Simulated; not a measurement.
**GeP (doublet): inputs that go wrong**

2 inputs are run for GeP (doublet) as typed; the log has to tell whether the result can be used and what must change.

Method: the settings change from run to run; program: unnamed code, Gaussian basis.

16 further runs of the same task are left out: 5 that didn't finish, 11 set aside as unsound or not needed. Runs told in other sessions of the task aren't counted.

### Step 1. The geometry

The geometry is a PBE0/def2-TZVP stationary point (not a proven minimum) of the parent state, kept for this charge and spin. No spin-orbit coupling is included. The filled d shell of Ge may be among the frozen orbitals whatever the setting's name suggests.

2 atoms, charge 0, spin multiplicity 2.

Atoms are counted from 1 here; the program's logs count them from 0.

Bond lengths: Ge1–P2 2.428 Å.

Coordinates:

```xyz
2
charge 0, multiplicity 2
Ge    0.0000    0.0000    0.0000
P     0.0000    0.0000    2.4277
```

### Step 2. Attempt 1

in.yaml

```yaml
crystal:
  periodic: [false, false, false]
  atoms:
    - {symbol: Ge, position_ang: [0.000000, 0.000000, 0.000000]}
    - {symbol: P, position_ang: [0.000000, 0.000000, 2.427700]}
basis:
  gaussian: {orbitals: pcseg-2, point_charges: [{charge: -1.00, position_ang: [2.564, -0.937, 0.890]}]}
magnetization: {spin_polarized: false, initial_magnetization: 1}
correlation: {method: fic_mrcisd_q, electrons: valence, active_space: {window: {electrons: 3, orbitals: 3}, states: [{multiplicity: 2, irrep: E1u, weights: [1]}]}}
accuracy: high
scf: {lower_state_search: off}
```

Started as:

```sh
$ dft run in.yaml --threads 1 --pin off --events-out ev --progress --plain --max-ram 2393MiB
```

Output:

```text
Functional definition: HF
  name "HF"
  cite "Fock, Z. Phys. 61, 126 (1930) doi:10.1007/BF01340294"
  parent pbe
  exchange = exact_x
  correlation = 0
these checks for a lower state are left out or cut short: stability, starts, cluster_reference, orbital_swaps, neighbouring_geometries, increment
the irreps are read with x along [-0.000, -0.000, 1.000], y along [0.939, -0.343, 0.000] and z along [0.343, 0.939, 0.000] of the geometry given
1012 factors; integrals over basis functions are off by at most 4.6e-9 eV
mean field evaluation 1: about -65743.6402 eV, gradient 1.6e1 eV
mean field evaluation 2: about -65743.6435 eV, gradient 1.6e1 eV
mean field evaluation 4: about -65744.9926 eV, gradient 2.6e0 eV
mean field evaluation 8: about -65745.1297 eV, gradient 3.2e-1 eV
mean field evaluation 16: about -65745.1339 eV, gradient 2.2e-8 eV
mean field -65745.13390923 eV, -2416.0891075118 hartree, gradient 3.5e-8 eV, S^2 0.750000; 0 other end points of the search recorded, 0 dependent functions left out
reference -65745.13390923 eV, -2416.0891075118 hartree; 24, 23 occupied and 53, 54 virtual orbitals, 1012 factors
Error: the irrep E1u is not accepted for these orbitals, which take A', A'', or 1 to 2
```

Run time: 2.2 s. Hardware: 1 thread of AMD EPYC 7R43, shared host.

Diagnosis: The run stopped with an error. The symmetry label isn't among those of the (sub)group in which the program labels its orbitals. Fix: name an irrep that the log lists.

### Step 3. Attempt 2

in.yaml

```yaml
crystal:
  periodic: [false, false, false]
  atoms:
    - {symbol: Ge, position_ang: [0.000000, 0.000000, 0.000000]}
    - {symbol: P, position_ang: [0.000000, 0.000000, 2.427700]}
basis:
  gaussian: {orbitals: cc-pVDZ}
magnetization: {spin_polarized: false, initial_magnetization: 2}
hamiltonian: {pseudopotentials: {relativity: none}}
correlation: {method: bccd, electrons: valence}
output: {forces: true}
```

Same command.

Output:

```text
Error: a molecule whose nuclei and cores have a total charge of 47 cannot have a net charge of 0 together with 2 unpaired electrons
```

Wall time 0.06 s (1 thread of AMD EPYC 7R43, shared host).

What is wrong: The run was refused. The number of unpaired electrons doesn't fit the electron count. Fix: make charge and initial_magnetization agree.

### Step 4. How the runs ended

```
attempt                  level                ended                                                                                            cause    time
      1  MRCISD+Q(3,3)/pcseg-2  stopped by an error  the symmetry label isn't among those of the (sub)group in which the program labels its orbitals   2.2 s
      2   BCCD on ROHF/cc-pVDZ              refused                                  the number of unpaired electrons doesn't fit the electron count  0.06 s
```

1 stopped by an error, 1 refused.
